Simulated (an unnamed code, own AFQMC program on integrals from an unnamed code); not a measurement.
# ZrCl (doublet): AFQMC on the coupled-cluster ladder at distance Zr1–Cl2 = 3.600 Å, def2-SVP

How near does AFQMC come to the top of the ladder for ZrCl (doublet)?

Method: def2-SVP, frozen cores; program: unnamed code, Gaussian basis, and an in-house AFQMC program on its integrals; all values are calculated.

To be run: PBE (unrestricted); r2SCAN (unrestricted); PBE0 (unrestricted); B3LYP (unrestricted); wB97M-V (unrestricted); B2PLYP (unrestricted); CCSD(T) on UHF; Phaseless AFQMC, CISD trial on UHF; Phaseless AFQMC, single-determinant trial on UHF; CCSD(T) on ROHF; Phaseless AFQMC, CISD trial on ROHF; Phaseless AFQMC, single-determinant trial on ROHF.

12 further runs of the same task are left out: 11 that didn't finish, 1 set aside as unsound or not needed. Runs told in other sessions of the task aren't counted.

### 1 The geometry

The geometry derives from a PBE0/def2-TZVP stationary point (not a proven minimum). One bond is set to the value named and the two fragments are kept rigid. No spin-orbit coupling is included. Elements past krypton take def2 core potentials.

2 atoms, charge 0, spin multiplicity 2.

Atoms are counted from 1 here; the program's logs count them from 0.

No contacts short enough for the rule that draws bonds.

### 2 PBE (unrestricted)

The input, in.yaml:

```yaml
crystal:
  periodic: [false, false, false]
  atoms:
    - {symbol: Zr, position_ang: [0.000000, 0.000000, 0.000000]}
    - {symbol: Cl, position_ang: [0.000000, 0.000000, 3.600000]}
basis:
  gaussian: {orbitals: def2-SVP}
magnetization: {spin_polarized: true, initial_magnetization: 1}
hamiltonian: {xc: {name: PBE}}
output: {orbitals: {seedname: orbitals}}
```

Launch:

```console
$ dft run in.yaml --threads 1 --pin off --events-out ev --progress --plain --max-ram 1382MiB
```

Standard output:

```text
Functional definition: PBE
  name "PBE"
  cite "Perdew, Burke & Ernzerhof, Phys. Rev. Lett. 77, 3865 (1996) doi:10.1103/PhysRevLett.77.3865"
  parent pbe
  parameter kappa = 0.804
  parameter beta = 0.06672455060314922
  exchange = pbe_x(kappa = kappa, mu = beta*pi^2/3)
  correlation = pbe_c(beta = beta)
473 factors; their error is unknown
mean field evaluation 1: about -13786.3635 eV, gradient 1.7e1 eV
mean field evaluation 2: about -13494.6499 eV, gradient 1.1e2 eV
mean field evaluation 4: about -13598.6933 eV, gradient 1.3e2 eV
mean field evaluation 8: about -13789.5219 eV, gradient 4.3e-1 eV
mean field evaluation 16: about -13789.6828 eV, gradient 3.2e-1 eV
mean field evaluation 32: about -13786.3635 eV, gradient 1.7e1 eV
mean field evaluation 64: about -13789.3646 eV, gradient 3.1e-6 eV
mean field evaluation 96: about -13789.5024 eV, gradient 1.6e-1 eV
mean field evaluation 128: about -13789.4752 eV, gradient 8.4e-1 eV
mean field evaluation 160: about -13789.4105 eV, gradient 5.8e-1 eV
mean field evaluation 192: about -13789.2631 eV, gradient 3.7e0 eV
mean field evaluation 224: about -13783.5364 eV, gradient 2.0e1 eV
mean field evaluation 256: about -13789.3281 eV, gradient 1.5e0 eV
mean field -13789.73950795 eV, -506.7635798961 hartree, gradient 9.2e-6 eV, S^2 1.667328; 13 other end points of the search recorded, 0 dependent functions left out
reference -13789.73954879 eV, -506.7635813968 hartree; 15, 14 occupied and 34, 35 virtual orbitals, 473 factors
Total energy: -13789.73954879 eV, -506.7635813968 hartree
```

Run time: 28 s. Hardware: 1 thread of Intel Xeon Platinum 8259CL at 2.50GHz (Skylake/Cascade Lake), shared host.

From the report: ⟨S²⟩ of the determinant 1.667 (pure doublet: 0.75). The determinant of PBE (⟨S²⟩ 1.67) is far from a pure spin state, so its energy mixes those of several spin states; that is harmless only where they are near-degenerate.

### 3 r2SCAN (unrestricted)

in.yaml, as its differences from that of step 2:

```diff
@@ -8,3 +8,2 @@
 magnetization: {spin_polarized: true, initial_magnetization: 1}
-hamiltonian: {xc: {name: PBE}}
-output: {orbitals: {seedname: orbitals}}
+hamiltonian: {xc: {name: r2SCAN}}
```

Launched as before.

Standard output, cut to the lines that bear on the results:

```text
Functional definition: r2SCAN
  name "r2SCAN"
  cite "Furness, Kaplan, Ning, Perdew & Sun, J. Phys. Chem. Lett. 11, 8208 (2020) doi:10.1021/acs.jpclett.0c02405"
  cite "Furness, Kaplan, Ning, Perdew & Sun, J. Phys. Chem. Lett. 11, 9248 (2020) doi:10.1021/acs.jpclett.0c03077"
  parent r2scan
[...]
473 factors; their error is unknown
[...]
mean field -13794.47968785 eV, -506.9377782943 hartree, gradient 9.1e-6 eV, S^2 1.730748; 15 other end points of the search recorded, 0 dependent functions left out
reference -13794.47972333 eV, -506.9377795983 hartree; 15, 14 occupied and 34, 35 virtual orbitals, 473 factors
Total energy: -13794.47972333 eV, -506.9377795983 hartree
```

It took 55 s on 1 thread of Intel Xeon Platinum 8259CL at 2.50GHz (Skylake/Cascade Lake), shared host.

From the report: ⟨S²⟩ of the determinant 1.731 (pure doublet: 0.75). The determinant of r2SCAN (⟨S²⟩ 1.73) is far from a pure spin state, so its energy mixes those of several spin states; that is harmless only where they are near-degenerate.

### 4 PBE0 (unrestricted)

in.yaml, as its differences from that of step 3:

```diff
@@ -8,2 +8,3 @@
 magnetization: {spin_polarized: true, initial_magnetization: 1}
-hamiltonian: {xc: {name: r2SCAN}}
+hamiltonian: {xc: {name: PBE0}}
+output: {orbitals: {seedname: orbitals}}
```

Launched as before.

Standard output, cut to the lines that bear on the results:

```text
Functional definition: PBE0
  name "PBE0"
  cite "Adamo & Barone, J. Chem. Phys. 110, 6158 (1999) doi:10.1063/1.478522"
  cite "Perdew, Burke & Ernzerhof, Phys. Rev. Lett. 77, 3865 (1996) doi:10.1103/PhysRevLett.77.3865"
  parent pbe
[...]
488 factors; integrals over basis functions are off by at most 2.8e-4 eV
[...]
mean field -13790.05398532 eV, -506.7751367261 hartree, gradient 8.5e-6 eV, S^2 1.707424; 14 other end points of the search recorded, 0 dependent functions left out
reference -13790.05401679 eV, -506.7751378826 hartree; 15, 14 occupied and 34, 35 virtual orbitals, 488 factors
Total energy: -13790.05401679 eV, -506.7751378826 hartree
```

Run time: 27 s. Hardware: 1 thread of Intel Xeon Platinum 8259CL at 2.50GHz (Skylake/Cascade Lake), shared host.

From the report: ⟨S²⟩ of the determinant 1.707 (pure doublet: 0.75). The determinant of PBE0 (⟨S²⟩ 1.71) is far from a pure spin state, so its energy mixes those of several spin states; that is harmless only where they are near-degenerate.

### 5 B3LYP (unrestricted)

in.yaml, as its differences from that of step 4:

```diff
@@ -8,3 +8,2 @@
 magnetization: {spin_polarized: true, initial_magnetization: 1}
-hamiltonian: {xc: {name: PBE0}}
-output: {orbitals: {seedname: orbitals}}
+hamiltonian: {xc: {name: B3LYP}}
```

The command is unchanged.

Standard output, cut to the lines that bear on the results:

```text
Functional definition: B3LYP
  name "B3LYP"
  cite "Stephens, Devlin, Chabalowski & Frisch, J. Phys. Chem. 98, 11623 (1994) doi:10.1021/j100096a001"
  cite "Becke, Phys. Rev. A 38, 3098 (1988) doi:10.1103/PhysRevA.38.3098"
  cite "Lee, Yang & Parr, Phys. Rev. B 37, 785 (1988) doi:10.1103/PhysRevB.37.785"
  cite "Vosko, Wilk & Nusair, Can. J. Phys. 58, 1200 (1980) doi:10.1139/p80-159"
[...]
488 factors; integrals over basis functions are off by at most 2.8e-4 eV
[...]
mean field -13795.48255291 eV, -506.9746329056 hartree, gradient 9.6e-6 eV, S^2 1.672132; 17 other end points of the search recorded, 0 dependent functions left out
reference -13795.48275897 eV, -506.9746404782 hartree; 15, 14 occupied and 34, 35 virtual orbitals, 488 factors
Total energy: -13795.48275897 eV, -506.9746404782 hartree
```

Wall time 30 s (1 thread of Intel Xeon Platinum 8259CL at 2.50GHz (Skylake/Cascade Lake), shared host).

From the report: ⟨S²⟩ of the determinant 1.672 (pure doublet: 0.75). The determinant of B3LYP (⟨S²⟩ 1.67) is far from a pure spin state, so its energy mixes those of several spin states; that is harmless only where they are near-degenerate.

### 6 wB97M-V (unrestricted)

in.yaml, as its differences from that of step 5:

```diff
@@ -8,2 +8,3 @@
 magnetization: {spin_polarized: true, initial_magnetization: 1}
-hamiltonian: {xc: {name: B3LYP}}
+hamiltonian: {xc: {name: wB97M-V}}
+output: {orbitals: {seedname: orbitals}}
```

The command is unchanged.

Standard output, cut to the lines that bear on the results:

```text
Functional definition: wB97M-V
  name "wB97M-V"
  cite "Mardirossian & Head-Gordon, J. Chem. Phys. 144, 214110 (2016) doi:10.1063/1.4952647"
  cite "Becke, J. Chem. Phys. 107, 8554 (1997) doi:10.1063/1.475007"
  cite "Vydrov & Van Voorhis, J. Chem. Phys. 133, 244103 (2010) doi:10.1063/1.3521275"
  # Of w^i u^j: cxij and so on, Table III.
[...]
  gx(w, u) = 1 - cx + cx01*u + cx10*w
  gss(w, u) = css00 + css04*u^4 + css10*w + css20*w^2 + css43*w^4*u^3
  gos(w, u) = cos00 + cos10*w + (cos20 + cos21*u)*w^2 + (cos60 + cos61*u)*w^6
[...]
      + integral(e_c_pw_mod_opposite_spin*gos(b97_w_opposite, b97_u_opposite)) + vv10(b, c)
488 factors; integrals over basis functions are off by at most 2.8e-4 eV
120 factors; integrals over basis functions are off by at most 7.3e-5 eV
[...]
mean field -13791.49980624 eV, -506.8282696649 hartree, gradient 2.0e-6 eV, S^2 1.614783; 9 other end points of the search recorded, 0 dependent functions left out
reference -13791.49985170 eV, -506.8282713357 hartree; 15, 14 occupied and 34, 35 virtual orbitals, 488 factors
Total energy: -13791.49985170 eV, -506.8282713357 hartree
```

It took 3.3 min on 1 thread of Intel Xeon Platinum 8259CL at 2.50GHz (Skylake/Cascade Lake), shared host; peak memory 0.29 GiB.

From the report: ⟨S²⟩ of the determinant 1.615 (pure doublet: 0.75). The determinant of wB97M-V (⟨S²⟩ 1.61) is far from a pure spin state, so its energy mixes those of several spin states; that is harmless only where they are near-degenerate.

### 7 B2PLYP (unrestricted)

in.yaml, as its differences from that of step 6:

```diff
@@ -8,3 +8,3 @@
 magnetization: {spin_polarized: true, initial_magnetization: 1}
-hamiltonian: {xc: {name: wB97M-V}}
-output: {orbitals: {seedname: orbitals}}
+hamiltonian: {xc: {name: B2PLYP}}
+correlation: {electrons: outside_noble_gas}
```

Launched as before.

Standard output, cut to the lines that bear on the results:

```text
Functional definition: B2PLYP
  name "B2PLYP"
  cite "Grimme, J. Chem. Phys. 124, 034108 (2006) doi:10.1063/1.2148954"
  cite "Becke, Phys. Rev. A 38, 3098 (1988) doi:10.1103/PhysRevA.38.3098"
  cite "Lee, Yang & Parr, Phys. Rev. B 37, 785 (1988) doi:10.1103/PhysRevB.37.785"
[...]
488 factors; integrals over basis functions are off by at most 2.8e-4 eV
[...]
mean field -13784.60203483 eV, -506.5747812413 hartree, gradient 2.4e-6 eV, S^2 1.728319; 12 other end points of the search recorded, 0 dependent functions left out
9 core orbitals not correlated: weight in the atoms' cores, before any rotation towards them, 1.000 or more for the frozen orbitals, at most 0.000 for the correlated occupied ones
reference -13784.60216505 eV, -506.5747860265 hartree; 6, 5 occupied and 34, 35 virtual orbitals, 488 factors
second order -5.48140293 eV of doubles, -0.00000000 eV of singles
Total energy: -13786.08214384 eV, -506.6291742440 hartree
```

Run time: 61 s. Hardware: 1 thread of Intel Xeon Platinum 8259CL at 2.50GHz (Skylake/Cascade Lake), shared host.

From the report: ⟨S²⟩ of the determinant 1.728 (pure doublet: 0.75). The determinant of B2PLYP (⟨S²⟩ 1.73) is far from a pure spin state, so its energy mixes those of several spin states; that is harmless only where they are near-degenerate.

### 8 CCSD(T) on UHF

in.yaml, as its differences from that of step 7:

```diff
@@ -8,3 +8,2 @@
 magnetization: {spin_polarized: true, initial_magnetization: 1}
-hamiltonian: {xc: {name: B2PLYP}}
-correlation: {electrons: outside_noble_gas}
+correlation: {method: ccsd_t, electrons: outside_noble_gas, hamiltonian_folder: ham}
```

Launched as before.

Standard output, cut to the lines that bear on the results:

```text
Functional definition: HF
  name "HF"
  cite "Fock, Z. Phys. 61, 126 (1930) doi:10.1007/BF01340294"
  parent pbe
[...]
488 factors; integrals over basis functions are off by at most 2.8e-4 eV
[...]
mean field -13763.09183906 eV, -505.7842961267 hartree, gradient 2.2e-6 eV, S^2 1.766916; 57 other end points of the search recorded, 0 dependent functions left out
determinant -13763.09183906 eV, -505.7842961267 hartree, with singles and doubles -13767.90973991 eV, -505.9613507174 hartree
determinant -13763.08252952 eV, -505.7839540074 hartree, with singles and doubles -13767.91086292 eV, -505.9613919870 hartree
determinant -13763.07948667 eV, -505.7838421849 hartree, with singles and doubles -13767.94511004 eV, -505.9626505455 hartree
determinant -13763.07549570 eV, -505.7836955192 hartree, with singles and doubles -13767.90022730 eV, -505.9610011352 hartree
[...]
determinant -13762.73053872 eV, -505.7710185841 hartree, with singles and doubles -13767.88309038 eV, -505.9603713652 hartree
determinant -13762.10537971 eV, -505.7480444143 hartree, with singles and doubles -13767.68157547 eV, -505.9529658287 hartree
determinant -13762.03118352 eV, -505.7453177544 hartree, with no singles and doubles
9 core orbitals not correlated: weight in the atoms' cores, before any rotation towards them, 0.999 or more for the frozen orbitals, at most 0.000 for the correlated occupied ones
reference -13763.09183906 eV, -505.7842961267 hartree; 6, 5 occupied and 34, 35 virtual orbitals, 488 factors
second order -4.19926504 eV of doubles, -0.00000000 eV of singles
cycle   1  -4.96169055 eV  change    3.7e-7 eV  update   6.8e-6
perturbative correction -0.19988985 eV, -0.0073458165 hartree
WARN: the results are in doubt because among natural orbitals the method converges to other amplitudes
Total energy: -13768.25341946 eV, -505.9739807077 hartree
In doubt: among natural orbitals the method converges to other amplitudes
```

It took 2 min on 1 thread of Intel Xeon Platinum 8259CL at 2.50GHz (Skylake/Cascade Lake), shared host.

From the report: ⟨S²⟩ of the determinant 1.767 (pure doublet: 0.75); correlation -5.1616 eV; T1 0.041; largest double amplitude 0.32. The determinant of CCSD(T) (⟨S²⟩ 1.77) is far from a pure spin state, so its energy mixes those of several spin states; high orders of coupled cluster remove much of that, low ones don't. Mind the lines of doubt at the end of the log.

This run also writes the integrals to the folder ham.

### 9 Phaseless AFQMC, CISD trial on UHF

It reads the integrals that the CCSD(T) run on this determinant wrote.

Launch:

```console
$ afqmc ham --method phaseless --trial cisd --walkers 60 --populations 1 --least-time 40 --time-step 0.005 --steps-per-block 50 --equilibration-blocks 40 --max-blocks 300 --target-error 0.0008 --factor-cut 1e-05 --start spin_pure --seed 5320 --release-times 0.24,0.6,1.2,2,3,4.2 --release-step 0.04 --release-every 4 --taylor-order 6
```

Standard output:

```text
orbitals 40  electrons 6 5  factors 297 of 488
reference energy -505.78429613 Eh
CCSD correlation -0.18233835 Eh in 36 cycles, weight of the determinant in the CISD state 0.6728
energy of the start -506.065064 Eh
 block  time / (1/Eh)  mean weight  energy / Eh
     1     0.250  0.9995  -506.008755
     2     0.500  1.0000  -505.982043
     3     0.750  0.9991  -505.984020
     4     1.000  0.9994  -505.982391
     5     1.250  0.9995  -505.973369
     6     1.500  1.0009  -505.971645
     7     1.750  0.9990  -505.964881
     8     2.000  0.9968  -505.959219
     9     2.250  1.0001  -505.962321
    10     2.500  1.0001  -505.960958
    13     3.250  1.0006  -505.959133
    19     4.750  0.9979  -505.956780
    25     6.250  0.9995  -505.958383
    31     7.750  1.0019  -505.961448
    37     9.250  1.0008  -505.967472
    43    10.750  1.0007  -505.972607
    49    12.250  1.0011  -505.956210
    55    13.750  0.9957  -505.962848
    61    15.250  1.0012  -505.968942
    67    16.750  0.9988  -505.959269
    73    18.250  1.0019  -505.962037
    79    19.750  0.9969  -505.962825
    85    21.250  1.0000  -505.970877
    91    22.750  1.0002  -505.953297
    97    24.250  1.0013  -505.959346
   103    25.750  1.0014  -505.960156
   109    27.250  1.0019  -505.946487
   115    28.750  1.0029  -505.967360
   121    30.250  1.0026  -505.962946
   127    31.750  0.9996  -505.962312
   133    33.250  1.0011  -505.959245
   139    34.750  1.0020  -505.969922
   145    36.250  1.0014  -505.949836
   151    37.750  0.9868  -505.952725
   157    39.250  0.9988  -505.955106
   163    40.750  1.0009  -505.976085
   169    42.250  1.0029  -505.967651
   175    43.750  1.0006  -505.968968
   181    45.250  1.0017  -505.969618
   187    46.750  1.0003  -505.947194
   193    48.250  0.9989  -505.969178
   199    49.750  1.0002  -505.955824
   205    51.250  0.9984  -505.957358
   211    52.750  0.9996  -505.971419
   217    54.250  1.0019  -505.958524
   223    55.750  1.0006  -505.971811
   229    57.250  0.9988  -505.957332
   235    58.750  0.9986  -505.964914
   241    60.250  0.9990  -505.974599
   247    61.750  0.9981  -505.963601
   253    63.250  1.0025  -505.946938
   259    64.750  1.0010  -505.967640
blocks merged  error / Eh  count
     1  0.000567  220
     2  0.000626  110
     4  0.000714  55
     8  0.000768  27
    16  0.000966  13
released: time / (1/Eh)  energy / Eh  error  mean overlap
  0.24  -505.962609  0.001437  0.9978
  0.60  -505.965172  0.002505  0.9899
  1.20  -505.963779  0.002443  1.0074
  2.00  -505.961141  0.004296  0.9979
  3.00  -505.983816  0.016771  1.0156
  4.20  -506.167807  0.131492  1.1050
energy -505.961135 +/- 0.000768 Eh
```

Energy -13767.9039 ± 0.0209 eV. Caveats: constraint bias not in the error; other amplitudes. The error still grows with block length (0.0194 to 0.0263 eV), so the bar may be too small.

### 10 Phaseless AFQMC, single-determinant trial on UHF

It reads the integrals that the CCSD(T) run on this determinant wrote.

Launch:

```console
$ afqmc ham --method phaseless --trial hf --walkers 120 --populations 1 --least-time 40 --time-step 0.005 --steps-per-block 20 --equilibration-blocks 160 --max-blocks 600 --target-error 0.0024000000000000002 --factor-cut 1e-05 --start spin_pure --seed 6598 --taylor-order 6
```

Standard output:

```text
orbitals 40  electrons 6 5  factors 297 of 488
reference energy -505.78429613 Eh
CCSD correlation -0.18233835 Eh in 36 cycles, weight of the determinant in the CISD state 0.6728
energy of the start -505.772885 Eh
 block  time / (1/Eh)  mean weight  energy / Eh
     1     0.100  1.0011  -505.808165
     2     0.200  1.0012  -505.838122
     3     0.300  1.0018  -505.866263
     4     0.400  1.0017  -505.880075
     5     0.500  1.0000  -505.891556
     6     0.600  0.9991  -505.906940
     7     0.700  0.9998  -505.911792
     8     0.800  1.0012  -505.915891
     9     0.900  1.0000  -505.915719
    10     1.000  0.9994  -505.932865
    15     1.500  1.0005  -505.932287
    29     2.900  0.9989  -505.959335
    43     4.300  1.0003  -505.949272
    57     5.700  0.9996  -505.974643
    71     7.100  0.9993  -505.972885
    85     8.500  1.0003  -505.962739
    99     9.900  1.0019  -505.970476
   113    11.300  0.9984  -505.960983
   127    12.700  1.0007  -505.980657
   141    14.100  0.9995  -505.976143
   155    15.500  1.0003  -505.967161
   169    16.900  1.0013  -506.010744
   183    18.300  1.0014  -505.984579
   197    19.700  1.0011  -505.957465
   211    21.100  1.0023  -505.926570
   225    22.500  0.9998  -505.975133
   239    23.900  1.0006  -505.949882
   253    25.300  0.9999  -505.954956
   267    26.700  0.9987  -505.958884
   281    28.100  1.0027  -505.971356
   295    29.500  1.0016  -505.951417
   309    30.900  1.0017  -505.957142
   323    32.300  1.0011  -505.983426
   337    33.700  0.9925  -505.959973
   351    35.100  1.0000  -505.964952
   365    36.500  0.9987  -505.916851
   379    37.900  0.9993  -505.980330
   393    39.300  0.9991  -505.971270
   407    40.700  1.0006  -505.949454
   421    42.100  1.0019  -505.976048
   435    43.500  0.9997  -505.934882
   449    44.900  1.0026  -505.997758
   463    46.300  1.0001  -505.989445
   477    47.700  0.9993  -505.954674
   491    49.100  0.9929  -505.973463
   505    50.500  1.0021  -505.947202
   519    51.900  0.9998  -505.951235
   533    53.300  0.9991  -505.948418
   547    54.700  0.9998  -505.979868
blocks merged  error / Eh  count
     1  0.000795  400
     2  0.001033  200
     4  0.001329  100
     8  0.001573  50
    16  0.001739  25
    32  0.001854  12
energy -505.958286 +/- 0.001739 Eh
```

Energy -13767.8263 ± 0.0473 eV. Caveats: constraint bias not in the error; other amplitudes.

(Part 1 of 2 ends here.)
